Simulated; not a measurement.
**MgAs (doublet): PBE, BLYP, r2SCAN, B97M-V, PBE0, B3LYP, wB97M-V over vertical spin and charge gaps, def2-QZVPP**

How well do these functionals follow the top wave-function level for MgAs (doublet) over vertical spin and charge gaps?

Computed with an electronic-structure code, Gaussian basis. Level: def2-QZVPP, all electrons in the functionals.

To be run: PBE, BLYP, r2SCAN, B97M-V, PBE0, B3LYP, wB97M-V, at charge 0, doublet; charge 0, quartet; charge 1, singlet; charge 1, triplet.

8 further runs of the same task are left out: 8 set aside as unsound or not needed.

## (1) What is computed

The geometry is a PBE0/def2-TZVP stationary point (not a proven minimum). No spin-orbit coupling is included. The filled d shell of As may be among the frozen orbitals whatever the setting's name suggests; the logs give the count.

2 atoms, charge 0, spin multiplicity 2.

Atoms are counted from 1 here; the program's logs count them from 0.

Bond lengths: As1–Mg2 2.602 Å.

Geometry (Å):

```xyz
2

As    0.00000    0.00000    0.00000
Mg    0.00000    0.00000    2.60160
```

No dispersion term is added; B97M-V, wB97M-V hold VV10 nonlocal correlation. B3LYP takes the VWN-RPA correlation.

The geometry shown and the zero of energy belong to the point charge 0, doublet. The yardstick, RCCSD(T), and other wave-function levels (R restricted, U unrestricted, valence and pair active spaces) come from earlier runs.

## (2) PBE, charge 0, doublet

Contents of in.yaml:

```yaml
crystal:
  periodic: [false, false, false]
  atoms:
    - {symbol: As, position_ang: [0.000000, 0.000000, 0.000000]}
    - {symbol: Mg, position_ang: [0.000000, 0.000000, 2.601600]}
basis:
  gaussian: {orbitals: "def2-QZVPP.json"}
magnetization: {spin_polarized: true, initial_magnetization: 1}
hamiltonian: {xc: {name: PBE}}
output: {orbitals: {seedname: orbitals}}
```

The run is started by

```
$ dft run in.yaml --threads 1 --pin off --events-out ev --progress --plain --max-ram 2393MiB
```

Log, shortened:

```text
Functional definition: PBE
  name "PBE"
  cite "Perdew, Burke & Ernzerhof, Phys. Rev. Lett. 77, 3865 (1996) doi:10.1103/PhysRevLett.77.3865"
  parent pbe
[...]
859 factors; their error is unknown
[...]
mean field -66273.26195771 eV, -2435.4974553153 hartree, gradient 9.4e-6 eV, S^2 1.562096; 17 other end points of the search recorded, 0 dependent functions left out
reference -66273.26199447 eV, -2435.4974566663 hartree; 23, 22 occupied and 129, 130 virtual orbitals, 859 factors
Total energy: -66273.26199447 eV, -2435.4974566663 hartree
```

Wall time 52 s (1 thread of Arm Neoverse V2, shared host); peak memory 0.31 GiB.

From the report: ⟨S²⟩ of the determinant 1.562 (pure doublet: 0.75). The determinant is far from a pure spin state, so its energy mixes those of several spin states (harmless only where they are near-degenerate, as at dissociation).

## (3) PBE, charge 0, quartet

in.yaml: that of step 2 with these lines changed.

```diff
@@ -7,3 +7,3 @@
   gaussian: {orbitals: "def2-QZVPP.json"}
-magnetization: {spin_polarized: true, initial_magnetization: 1}
+magnetization: {spin_polarized: true, initial_magnetization: 3}
 hamiltonian: {xc: {name: PBE}}
```

The command is unchanged.

Log, shortened:

```text
Functional definition: PBE
  name "PBE"
  cite "Perdew, Burke & Ernzerhof, Phys. Rev. Lett. 77, 3865 (1996) doi:10.1103/PhysRevLett.77.3865"
  parent pbe
[...]
859 factors; their error is unknown
[...]
mean field -66273.40566109 eV, -2435.5027363172 hartree, gradient 8.6e-6 eV, S^2 3.755249; 3 other end points of the search recorded, 0 dependent functions left out
reference -66273.40570069 eV, -2435.5027377726 hartree; 24, 21 occupied and 128, 131 virtual orbitals, 859 factors
Total energy: -66273.40570069 eV, -2435.5027377726 hartree
```

Run time: 9 s. Hardware: 1 thread of Arm Neoverse V2, shared host; peak memory 0.28 GiB.

From the report: ⟨S²⟩ of the determinant 3.755 (pure quartet: 3.75).

From charge 0, doublet: -13.9 kJ/mol.

## (4) PBE, charge 1, singlet

in.yaml: that of step 3 with these lines changed.

```diff
@@ -7,3 +7,4 @@
   gaussian: {orbitals: "def2-QZVPP.json"}
-magnetization: {spin_polarized: true, initial_magnetization: 3}
+total_charge: 1
+magnetization: {spin_polarized: true, initial_magnetization: 0}
 hamiltonian: {xc: {name: PBE}}
```

The command is unchanged.

Log, shortened:

```text
Functional definition: PBE
  name "PBE"
  cite "Perdew, Burke & Ernzerhof, Phys. Rev. Lett. 77, 3865 (1996) doi:10.1103/PhysRevLett.77.3865"
  parent pbe
[...]
859 factors; their error is unknown
[...]
mean field -66266.36525463 eV, -2435.2440061520 hartree, gradient 2.9e-5 eV, S^2 1.006057; 13 other end points of the search recorded, 0 dependent functions left out
reference -66266.36529183 eV, -2435.2440075192 hartree; 22, 22 occupied and 130, 130 virtual orbitals, 859 factors
Total energy: -66266.36529183 eV, -2435.2440075192 hartree
```

Run time: 35 s. Hardware: 1 thread of Arm Neoverse V2, shared host; peak memory 0.31 GiB.

From the report: ⟨S²⟩ of the determinant 1.006 (pure singlet: 0.00). The determinant is far from a pure spin state, so its energy mixes those of several spin states (harmless only where they are near-degenerate, as at dissociation).

From charge 0, doublet: +665.4 kJ/mol.

## (5) PBE, charge 1, triplet

in.yaml: that of step 4 with these lines changed.

```diff
@@ -8,3 +8,3 @@
 total_charge: 1
-magnetization: {spin_polarized: true, initial_magnetization: 0}
+magnetization: {spin_polarized: true, initial_magnetization: 2}
 hamiltonian: {xc: {name: PBE}}
```

Same command.

Log, shortened:

```text
Functional definition: PBE
  name "PBE"
  cite "Perdew, Burke & Ernzerhof, Phys. Rev. Lett. 77, 3865 (1996) doi:10.1103/PhysRevLett.77.3865"
  parent pbe
[...]
859 factors; their error is unknown
[...]
mean field -66266.70075177 eV, -2435.2563354445 hartree, gradient 2.4e-5 eV, S^2 2.041131; 5 other end points of the search recorded, 0 dependent functions left out
reference -66266.70079064 eV, -2435.2563368728 hartree; 23, 21 occupied and 129, 131 virtual orbitals, 859 factors
Total energy: -66266.70079064 eV, -2435.2563368728 hartree
```

It took 13 s on 1 thread of Arm Neoverse V2, shared host; peak memory 0.28 GiB.

From the report: ⟨S²⟩ of the determinant 2.041 (pure triplet: 2.00).

From charge 0, doublet: +633.1 kJ/mol.

## (6) BLYP, charge 0, doublet

Contents of in.yaml:

```yaml
crystal:
  periodic: [false, false, false]
  atoms:
    - {symbol: As, position_ang: [0.000000, 0.000000, 0.000000]}
    - {symbol: Mg, position_ang: [0.000000, 0.000000, 2.601600]}
basis:
  gaussian: {orbitals: "def2-QZVPP.json"}
magnetization: {spin_polarized: true, initial_magnetization: 1}
hamiltonian: {xc: {name: BLYP}}
```

The command is unchanged.

Log, shortened:

```text
Functional definition: BLYP
  name "BLYP"
  cite "Becke, Phys. Rev. A 38, 3098 (1988) doi:10.1103/PhysRevA.38.3098"
  cite "Lee, Yang & Parr, Phys. Rev. B 37, 785 (1988) doi:10.1103/PhysRevB.37.785"
[...]
859 factors; their error is unknown
[...]
mean field -66287.43363632 eV, -2436.0182548985 hartree, gradient 8.6e-6 eV, S^2 1.404339; 15 other end points of the search recorded, 0 dependent functions left out
reference -66287.43388024 eV, -2436.0182638623 hartree; 23, 22 occupied and 129, 130 virtual orbitals, 859 factors
Total energy: -66287.43388024 eV, -2436.0182638623 hartree
```

Wall time 53 s (1 thread of Arm Neoverse V2, shared host); peak memory 0.31 GiB.

From the report: ⟨S²⟩ of the determinant 1.404 (pure doublet: 0.75). The determinant is far from a pure spin state, so its energy mixes those of several spin states (harmless only where they are near-degenerate, as at dissociation).

## (7) BLYP, charge 0, quartet

in.yaml: that of step 6 with these lines changed.

```diff
@@ -7,3 +7,3 @@
   gaussian: {orbitals: "def2-QZVPP.json"}
-magnetization: {spin_polarized: true, initial_magnetization: 1}
+magnetization: {spin_polarized: true, initial_magnetization: 3}
 hamiltonian: {xc: {name: BLYP}}
```

Same command.

Log, shortened:

```text
Functional definition: BLYP
  name "BLYP"
  cite "Becke, Phys. Rev. A 38, 3098 (1988) doi:10.1103/PhysRevA.38.3098"
  cite "Lee, Yang & Parr, Phys. Rev. B 37, 785 (1988) doi:10.1103/PhysRevB.37.785"
[...]
859 factors; their error is unknown
[...]
mean field -66287.49180675 eV, -2436.0203926223 hartree, gradient 5.6e-6 eV, S^2 3.754117; 3 other end points of the search recorded, 0 dependent functions left out
reference -66287.49205381 eV, -2436.0204017016 hartree; 24, 21 occupied and 128, 131 virtual orbitals, 859 factors
Total energy: -66287.49205381 eV, -2436.0204017016 hartree
```

It took 11 s on 1 thread of Arm Neoverse V2, shared host; peak memory 0.27 GiB.

From the report: ⟨S²⟩ of the determinant 3.754 (pure quartet: 3.75).

From charge 0, doublet: -5.6 kJ/mol.

## (8) BLYP, charge 1, singlet

in.yaml: that of step 7 with these lines changed.

```diff
@@ -7,3 +7,4 @@
   gaussian: {orbitals: "def2-QZVPP.json"}
-magnetization: {spin_polarized: true, initial_magnetization: 3}
+total_charge: 1
+magnetization: {spin_polarized: true, initial_magnetization: 0}
 hamiltonian: {xc: {name: BLYP}}
```

Launched as before.

Log, shortened:

```text
Functional definition: BLYP
  name "BLYP"
  cite "Becke, Phys. Rev. A 38, 3098 (1988) doi:10.1103/PhysRevA.38.3098"
  cite "Lee, Yang & Parr, Phys. Rev. B 37, 785 (1988) doi:10.1103/PhysRevB.37.785"
[...]
859 factors; their error is unknown
[...]
mean field -66280.68725678 eV, -2435.7703300231 hartree, gradient 3.7e-5 eV, S^2 1.004191; 11 other end points of the search recorded, 0 dependent functions left out
reference -66280.68751714 eV, -2435.7703395912 hartree; 22, 22 occupied and 130, 130 virtual orbitals, 859 factors
Total energy: -66280.68751714 eV, -2435.7703395912 hartree
```

Run time: 41 s. Hardware: 1 thread of Arm Neoverse V2, shared host; peak memory 0.32 GiB.

From the report: ⟨S²⟩ of the determinant 1.004 (pure singlet: 0.00). The determinant is far from a pure spin state, so its energy mixes those of several spin states (harmless only where they are near-degenerate, as at dissociation).

From charge 0, doublet: +650.9 kJ/mol.

## (9) BLYP, charge 1, triplet

in.yaml: that of step 8 with these lines changed.

```diff
@@ -8,3 +8,3 @@
 total_charge: 1
-magnetization: {spin_polarized: true, initial_magnetization: 0}
+magnetization: {spin_polarized: true, initial_magnetization: 2}
 hamiltonian: {xc: {name: BLYP}}
```

Same command.

Log, shortened:

```text
Functional definition: BLYP
  name "BLYP"
  cite "Becke, Phys. Rev. A 38, 3098 (1988) doi:10.1103/PhysRevA.38.3098"
  cite "Lee, Yang & Parr, Phys. Rev. B 37, 785 (1988) doi:10.1103/PhysRevB.37.785"
[...]
859 factors; their error is unknown
[...]
mean field -66280.93975011 eV, -2435.7796089818 hartree, gradient 2.0e-5 eV, S^2 2.025339; 5 other end points of the search recorded, 0 dependent functions left out
reference -66280.94001281 eV, -2435.7796186358 hartree; 23, 21 occupied and 129, 131 virtual orbitals, 859 factors
Total energy: -66280.94001281 eV, -2435.7796186358 hartree
```

It took 14 s on 1 thread of Arm Neoverse V2, shared host; peak memory 0.28 GiB.

From the report: ⟨S²⟩ of the determinant 2.025 (pure triplet: 2.00).

From charge 0, doublet: +626.6 kJ/mol.

## (10) r2SCAN, charge 0, doublet

Contents of in.yaml:

```yaml
crystal:
  periodic: [false, false, false]
  atoms:
    - {symbol: As, position_ang: [0.000000, 0.000000, 0.000000]}
    - {symbol: Mg, position_ang: [0.000000, 0.000000, 2.601600]}
basis:
  gaussian: {orbitals: "def2-QZVPP.json"}
magnetization: {spin_polarized: true, initial_magnetization: 1}
hamiltonian: {xc: {name: r2SCAN}}
```

Launched as before.

Log, shortened:

```text
Functional definition: r2SCAN
  name "r2SCAN"
  cite "Furness, Kaplan, Ning, Perdew & Sun, J. Phys. Chem. Lett. 11, 8208 (2020) doi:10.1021/acs.jpclett.0c02405"
  cite "Furness, Kaplan, Ning, Perdew & Sun, J. Phys. Chem. Lett. 11, 9248 (2020) doi:10.1021/acs.jpclett.0c03077"
  parent r2scan
[...]
859 factors; their error is unknown
[...]
mean field -66284.71498666 eV, -2435.9183463662 hartree, gradient 8.4e-6 eV, S^2 1.763733; 7 other end points of the search recorded, 0 dependent functions left out
reference -66284.71500916 eV, -2435.9183471931 hartree; 23, 22 occupied and 129, 130 virtual orbitals, 859 factors
Total energy: -66284.71500916 eV, -2435.9183471931 hartree
```

It took 81 s on 1 thread of Arm Neoverse V2, shared host; peak memory 0.37 GiB.

From the report: ⟨S²⟩ of the determinant 1.764 (pure doublet: 0.75). The determinant is far from a pure spin state, so its energy mixes those of several spin states (harmless only where they are near-degenerate, as at dissociation).

## (11) r2SCAN, charge 0, quartet

in.yaml: that of step 10 with these lines changed.

```diff
@@ -7,3 +7,3 @@
   gaussian: {orbitals: "def2-QZVPP.json"}
-magnetization: {spin_polarized: true, initial_magnetization: 1}
+magnetization: {spin_polarized: true, initial_magnetization: 3}
 hamiltonian: {xc: {name: r2SCAN}}
```

Same command.

Log, shortened:

```text
Functional definition: r2SCAN
  name "r2SCAN"
  cite "Furness, Kaplan, Ning, Perdew & Sun, J. Phys. Chem. Lett. 11, 8208 (2020) doi:10.1021/acs.jpclett.0c02405"
  cite "Furness, Kaplan, Ning, Perdew & Sun, J. Phys. Chem. Lett. 11, 9248 (2020) doi:10.1021/acs.jpclett.0c03077"
  parent r2scan
[...]
859 factors; their error is unknown
[...]
mean field -66284.85613478 eV, -2435.9235334642 hartree, gradient 1.4e-5 eV, S^2 3.761876; 1 other end points of the search recorded, 0 dependent functions left out
reference -66284.85615583 eV, -2435.9235342376 hartree; 24, 21 occupied and 128, 131 virtual orbitals, 859 factors
Total energy: -66284.85615583 eV, -2435.9235342376 hartree
```

Wall time 13 s (1 thread of Arm Neoverse V2, shared host); peak memory 0.3 GiB.

From the report: ⟨S²⟩ of the determinant 3.762 (pure quartet: 3.75).

From charge 0, doublet: -13.6 kJ/mol.

## (12) r2SCAN, charge 1, singlet

in.yaml: that of step 11 with these lines changed.

```diff
@@ -7,3 +7,4 @@
   gaussian: {orbitals: "def2-QZVPP.json"}
-magnetization: {spin_polarized: true, initial_magnetization: 3}
+total_charge: 1
+magnetization: {spin_polarized: true, initial_magnetization: 0}
 hamiltonian: {xc: {name: r2SCAN}}
```

Same command.

Log, shortened:

```text
Functional definition: r2SCAN
  name "r2SCAN"
  cite "Furness, Kaplan, Ning, Perdew & Sun, J. Phys. Chem. Lett. 11, 8208 (2020) doi:10.1021/acs.jpclett.0c02405"
  cite "Furness, Kaplan, Ning, Perdew & Sun, J. Phys. Chem. Lett. 11, 9248 (2020) doi:10.1021/acs.jpclett.0c03077"
  parent r2scan
[...]
859 factors; their error is unknown
[...]
mean field -66277.73349529 eV, -2435.6617812906 hartree, gradient 1.9e-5 eV, S^2 1.013507; 9 other end points of the search recorded, 0 dependent functions left out
reference -66277.73351082 eV, -2435.6617818615 hartree; 22, 22 occupied and 130, 130 virtual orbitals, 859 factors
Total energy: -66277.73351082 eV, -2435.6617818615 hartree
```

It took 97 s on 1 thread of Arm Neoverse V2, shared host; peak memory 0.37 GiB.

From the report: ⟨S²⟩ of the determinant 1.014 (pure singlet: 0.00). The determinant is far from a pure spin state, so its energy mixes those of several spin states (harmless only where they are near-degenerate, as at dissociation).

From charge 0, doublet: +673.6 kJ/mol.

## (13) r2SCAN, charge 1, triplet

in.yaml: that of step 12 with these lines changed.

```diff
@@ -8,3 +8,3 @@
 total_charge: 1
-magnetization: {spin_polarized: true, initial_magnetization: 0}
+magnetization: {spin_polarized: true, initial_magnetization: 2}
 hamiltonian: {xc: {name: r2SCAN}}
```

The command is unchanged.

Log, shortened:

```text
Functional definition: r2SCAN
  name "r2SCAN"
  cite "Furness, Kaplan, Ning, Perdew & Sun, J. Phys. Chem. Lett. 11, 8208 (2020) doi:10.1021/acs.jpclett.0c02405"
  cite "Furness, Kaplan, Ning, Perdew & Sun, J. Phys. Chem. Lett. 11, 9248 (2020) doi:10.1021/acs.jpclett.0c03077"
  parent r2scan
[...]
859 factors; their error is unknown
[...]
mean field -66278.04711104 eV, -2435.6733064568 hartree, gradient 6.2e-5 eV, S^2 2.111836; 2 other end points of the search recorded, 0 dependent functions left out
reference -66278.04712693 eV, -2435.6733070407 hartree; 23, 21 occupied and 129, 131 virtual orbitals, 859 factors
Total energy: -66278.04712693 eV, -2435.6733070407 hartree
```

Wall time 12 s (1 thread of Arm Neoverse V2, shared host).

From the report: ⟨S²⟩ of the determinant 2.112 (pure triplet: 2.00).

From charge 0, doublet: +643.4 kJ/mol.

## (14) B97M-V, charge 0, doublet

Contents of in.yaml:

```yaml
crystal:
  periodic: [false, false, false]
  atoms:
    - {symbol: As, position_ang: [0.000000, 0.000000, 0.000000]}
    - {symbol: Mg, position_ang: [0.000000, 0.000000, 2.601600]}
basis:
  gaussian: {orbitals: "def2-QZVPP.json"}
magnetization: {spin_polarized: true, initial_magnetization: 1}
hamiltonian: {xc: {name: B97M-V}}
```

Same command.

Log, shortened:

```text
Functional definition: B97M-V
  name "B97M-V"
  cite "Mardirossian & Head-Gordon, J. Chem. Phys. 142, 074111 (2015) doi:10.1063/1.4907719"
  cite "Becke, J. Chem. Phys. 107, 8554 (1997) doi:10.1063/1.475007"
  cite "Vydrov & Van Voorhis, J. Chem. Phys. 133, 244103 (2010) doi:10.1063/1.3521275"
  # Of w^i u^j: cxij and so on, Table III.
[...]
  gx(w, u) = cx00 + cx01*u + cx02*u^2 + (cx10 + cx11*u)*w
[...]
  gos(w, u) = cos00 + cos01*u + cos03*u^3 + cos10*w + cos32*w^3*u^2
[...]
      + integral(e_c_pw_mod_opposite_spin*gos(b97_w_opposite, b97_u_opposite)) + vv10(b, c)
859 factors; their error is unknown
[...]
mean field -66272.97466191 eV, -2435.4868973897 hartree, gradient 8.8e-6 eV, S^2 1.613067; 13 other end points of the search recorded, 0 dependent functions left out
reference -66272.97471467 eV, -2435.4868993284 hartree; 23, 22 occupied and 129, 130 virtual orbitals, 859 factors
Total energy: -66272.97471467 eV, -2435.4868993284 hartree
```

Run time: 2.6 min. Hardware: 1 thread of Arm Neoverse V2, shared host; peak memory 0.43 GiB.

From the report: ⟨S²⟩ of the determinant 1.613 (pure doublet: 0.75). The determinant is far from a pure spin state, so its energy mixes those of several spin states (harmless only where they are near-degenerate, as at dissociation).

## (15) B97M-V, charge 0, quartet

in.yaml: that of step 14 with these lines changed.

```diff
@@ -7,3 +7,3 @@
   gaussian: {orbitals: "def2-QZVPP.json"}
-magnetization: {spin_polarized: true, initial_magnetization: 1}
+magnetization: {spin_polarized: true, initial_magnetization: 3}
 hamiltonian: {xc: {name: B97M-V}}
```

The command is unchanged.

Log, shortened:

```text
Functional definition: B97M-V
  name "B97M-V"
  cite "Mardirossian & Head-Gordon, J. Chem. Phys. 142, 074111 (2015) doi:10.1063/1.4907719"
  cite "Becke, J. Chem. Phys. 107, 8554 (1997) doi:10.1063/1.475007"
  cite "Vydrov & Van Voorhis, J. Chem. Phys. 133, 244103 (2010) doi:10.1063/1.3521275"
  # Of w^i u^j: cxij and so on, Table III.
[...]
  gx(w, u) = cx00 + cx01*u + cx02*u^2 + (cx10 + cx11*u)*w
[...]
  gos(w, u) = cos00 + cos01*u + cos03*u^3 + cos10*w + cos32*w^3*u^2
[...]
      + integral(e_c_pw_mod_opposite_spin*gos(b97_w_opposite, b97_u_opposite)) + vv10(b, c)
859 factors; their error is unknown
[...]
mean field -66273.16116973 eV, -2435.4937514257 hartree, gradient 3.3e-5 eV, S^2 3.756024; 0 other end points of the search recorded, 0 dependent functions left out
reference -66273.16122503 eV, -2435.4937534579 hartree; 24, 21 occupied and 128, 131 virtual orbitals, 859 factors
Total energy: -66273.16122503 eV, -2435.4937534579 hartree
```

Run time: 16 s. Hardware: 1 thread of Arm Neoverse V2, shared host; peak memory 0.32 GiB.

From the report: ⟨S²⟩ of the determinant 3.756 (pure quartet: 3.75).

From charge 0, doublet: -18.0 kJ/mol.

## (16) B97M-V, charge 1, singlet

in.yaml: that of step 15 with these lines changed.

```diff
@@ -7,3 +7,4 @@
   gaussian: {orbitals: "def2-QZVPP.json"}
-magnetization: {spin_polarized: true, initial_magnetization: 3}
+total_charge: 1
+magnetization: {spin_polarized: true, initial_magnetization: 0}
 hamiltonian: {xc: {name: B97M-V}}
```

Launched as before.

Log, shortened:

```text
Functional definition: B97M-V
  name "B97M-V"
  cite "Mardirossian & Head-Gordon, J. Chem. Phys. 142, 074111 (2015) doi:10.1063/1.4907719"
  cite "Becke, J. Chem. Phys. 107, 8554 (1997) doi:10.1063/1.475007"
  cite "Vydrov & Van Voorhis, J. Chem. Phys. 133, 244103 (2010) doi:10.1063/1.3521275"
  # Of w^i u^j: cxij and so on, Table III.
[...]
  gx(w, u) = cx00 + cx01*u + cx02*u^2 + (cx10 + cx11*u)*w
[...]
  gos(w, u) = cos00 + cos01*u + cos03*u^3 + cos10*w + cos32*w^3*u^2
[...]
      + integral(e_c_pw_mod_opposite_spin*gos(b97_w_opposite, b97_u_opposite)) + vv10(b, c)
859 factors; their error is unknown
[...]
mean field -66266.10914661 eV, -2435.2345943560 hartree, gradient 2.5e-5 eV, S^2 1.008597; 8 other end points of the search recorded, 0 dependent functions left out
reference -66266.10919949 eV, -2435.2345962992 hartree; 22, 22 occupied and 130, 130 virtual orbitals, 859 factors
Total energy: -66266.10919949 eV, -2435.2345962992 hartree
```

Wall time 1.8 min (1 thread of Arm Neoverse V2, shared host); peak memory 0.42 GiB.

From the report: ⟨S²⟩ of the determinant 1.009 (pure singlet: 0.00). The determinant is far from a pure spin state, so its energy mixes those of several spin states (harmless only where they are near-degenerate, as at dissociation).

From charge 0, doublet: +662.4 kJ/mol.

## (17) B97M-V, charge 1, triplet

in.yaml: that of step 16 with these lines changed.

```diff
@@ -8,3 +8,3 @@
 total_charge: 1
-magnetization: {spin_polarized: true, initial_magnetization: 0}
+magnetization: {spin_polarized: true, initial_magnetization: 2}
 hamiltonian: {xc: {name: B97M-V}}
```

Same command.

Log, shortened:

```text
Functional definition: B97M-V
  name "B97M-V"
  cite "Mardirossian & Head-Gordon, J. Chem. Phys. 142, 074111 (2015) doi:10.1063/1.4907719"
  cite "Becke, J. Chem. Phys. 107, 8554 (1997) doi:10.1063/1.475007"
  cite "Vydrov & Van Voorhis, J. Chem. Phys. 133, 244103 (2010) doi:10.1063/1.3521275"
  # Of w^i u^j: cxij and so on, Table III.
[...]
  gx(w, u) = cx00 + cx01*u + cx02*u^2 + (cx10 + cx11*u)*w
[...]
  gos(w, u) = cos00 + cos01*u + cos03*u^3 + cos10*w + cos32*w^3*u^2
[...]
      + integral(e_c_pw_mod_opposite_spin*gos(b97_w_opposite, b97_u_opposite)) + vv10(b, c)
859 factors; their error is unknown
[...]
mean field -66266.46332326 eV, -2435.2476101076 hartree, gradient 3.1e-5 eV, S^2 2.066163; 2 other end points of the search recorded, 0 dependent functions left out
reference -66266.46337960 eV, -2435.2476121783 hartree; 23, 21 occupied and 129, 131 virtual orbitals, 859 factors
Total energy: -66266.46337960 eV, -2435.2476121783 hartree
```

Run time: 22 s. Hardware: 1 thread of Arm Neoverse V2, shared host; peak memory 0.37 GiB.

From the report: ⟨S²⟩ of the determinant 2.066 (pure triplet: 2.00).

From charge 0, doublet: +628.2 kJ/mol.

(Continued in part 2 of 2.)
